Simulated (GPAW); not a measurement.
The system is VGe3.

```xyz
8
Lattice="4.7680 0.0000 0.0000 0.0000 4.7680 0.0000 0.0000 0.0000 4.7680" Properties=species:S:1:pos:R:3 pbc="T T T"
Ge    0.0000    2.3840    1.1920
Ge    0.0000    2.3840    3.5760
Ge    2.3840    1.1920    0.0000
Ge    3.5760    0.0000    2.3840
Ge    2.3840    3.5760    0.0000
Ge    1.1920    0.0000    2.3840
V     2.3840    2.3840    2.3840
V     0.0000    0.0000    0.0000
```

```yaml
Program: GPAW 26.7.0
Task: relaxation of cell and atoms
Functional: PBEsol
Potentials_or_basis: PAW data sets generated in the run's folder for this functional
Cutoff: 600 eV
Basis: pw
k_mesh: 4 × 4 × 4
Occupations: fermi-dirac, width 0.05 eV
Spin: collinear spin, ferromagnetic start
Starting_moments: "[0.0, 0.0, 0.0, 0.0, 0.0, 0.0, 2.0, 2.0] μB"
```

At the start: pressure 23.5 GPa; volume 13.55 Å³/atom.

Q: How do energy, volume and symmetry change on relaxing?

A: Over 5 steps the energy falls by 139.8 meV/atom and the volume is 15.73 Å³/atom (+16.1 %); space group Pm-3n (No. 223, to 0.05 Å); moment 2.73 μB per cell.

The path:
| step | energy change (eV) | largest force (eV/Å) | pressure (GPa) | volume (Å³) |
| --- | --- | --- | --- | --- |
| 1 | 0.0000 | 0.0000 | 23.46 | 108.39 |
| 2 | -0.1624 | 0.0000 | 21.27 | 109.55 |
| 3 | -0.9289 | 0.0000 | 8.23 | 118.09 |
| 4 | -1.1134 | 0.0000 | 1.23 | 124.59 |
| 5 | -1.1183 | 0.0000 | 0.11 | 125.86 |

Final structure:
```
CELL_PARAMETERS angstrom
5.01139 0.00000 0.00000
0.00000 5.01139 0.00000
0.00000 0.00000 5.01139
ATOMIC_POSITIONS crystal
Ge 0.00000 0.50000 0.25000
Ge 0.00000 0.50000 0.75000
Ge 0.50000 0.25000 0.00000
Ge 0.75000 0.00000 0.50000
Ge 0.50000 0.75000 0.00000
Ge 0.25000 0.00000 0.50000
V 0.50000 0.50000 0.50000
V 0.00000 0.00000 0.00000
```

Caveat: each step starts from the last one's moments, so a moment once lost doesn't come back; the real-space grid changes only in steps as the cell moves; the volume moved by over 15 % at a fixed basis, so the end points are rough.

Cost: the PBEsol cell relaxation behind this (8 atoms in its input) took 9 min of wall time on one thread of Arm Neoverse V1. The host was shared, so the time is rough.
